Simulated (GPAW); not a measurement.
Set up this calculation in GPAW 26.7.0, as an ASE script.

```yaml
Task: relaxation of cell and atoms
Functional: PBEsol
Dispersion: D3(BJ)+ATM
Potentials_or_basis: PAW data sets generated in the run's folder for this functional
Cutoff: 600 eV
Basis: pw
k_mesh: 7 × 7 × 7
Occupations: fermi-dirac, width 0.05 eV
Spin: no spin polarisation
Maxiter: 150
Optimizer: BFGS
Fmax: 0.02 eV/Å
Max_steps: 60
Convergence: density=1e-05 forces=0.0001
```

The system is GaGe3.

```xyz
4
Lattice="0.0000 3.3872 3.3872 3.3872 0.0000 3.3872 3.3872 3.3872 0.0000" Properties=species:S:1:pos:R:3 pbc="T T T"
Ge    3.3872    3.3872    3.3872
Ge    5.0808    5.0808    5.0808
Ge    1.6936    1.6936    1.6936
Ga    0.0000    0.0000    0.0000
```

The cell comes from a database or a generator and needn't be the stable form of this composition.

The input as run:

run.py

```python
from ase import Atoms
from ase.calculators.mixing import SumCalculator
from ase.filters import FrechetCellFilter
from ase.io import write
from ase.optimize import BFGS
from dftd3.ase import DFTD3
from gpaw import GPAW, PW, setup_paths

setup_paths.insert(0, '.')

atoms = Atoms(['Ge', 'Ge', 'Ge', 'Ga'],
              cell=[[0.0, 3.387167, 3.387167],
                    [3.387167, 0.0, 3.387167],
                    [3.387167, 3.387167, 0.0]],
              scaled_positions=[[0.5, 0.5, 0.5],
                                [0.75, 0.75, 0.75],
                                [0.25, 0.25, 0.25],
                                [0.0, 0.0, 0.0]],
              pbc=True)

calc = GPAW(mode=PW(600),
            xc='PBEsol',
            kpts={'size': (7, 7, 7), 'gamma': True},
            occupations={'name': 'fermi-dirac', 'width': 0.05},
            nbands=18,
            convergence={'density': 1e-05, 'forces': 0.0001},
            maxiter=150,
            txt='gpaw.txt')
atoms.calc = SumCalculator([calc, DFTD3(damping='d3bj', params_tweaks=dict(method='pbesol', atm=True))])
opt = BFGS(FrechetCellFilter(atoms), trajectory='relax.traj', logfile='-')
done = opt.run(fmax=0.02, steps=60)
calc.write('gs.gpw')
write('result.traj', atoms)
print('Converged:', done)
print('Cell:', atoms.cell.cellpar().round(4))
print('Volume:', round(atoms.get_volume(), 4))
print(atoms.get_scaled_positions().round(5))
```

Potentials or basis: PAW data sets generated in the run's folder for this functional, pw.

Command:

```console
$ gpaw-setup -f PBEsol Ga Ge
$ OMP_NUM_THREADS=1 python run.py
```

It gave:

| Quantity | Value |
| --- | --- |
| Relaxed volume | 17.67 Å³/atom |
| Relaxed cell | a = 4.641 Å, b = 4.641 Å, c = 4.641 Å, α = 60.00°, β = 60.00°, γ = 60.00° |
| Space group after relaxing (to 0.05 Å) | Fm-3m (No. 225) |
| Energy gained by relaxing | 39.7 meV/atom |
| Ionic steps | 4 |
| Pressure after relaxing | -0.2 GPa |
| Band gap on the k mesh | none (metal or under the smearing width) |
| Dispersion energy per atom | -0.322 eV |

Caveat: the real-space grid changes only in steps as the cell moves; pairwise dispersion overbinds metals, which lowers pressure and volume.

Run time: 2 min on 1 thread of Arm Neoverse N1 (shared host), peak memory 0.21 GiB.
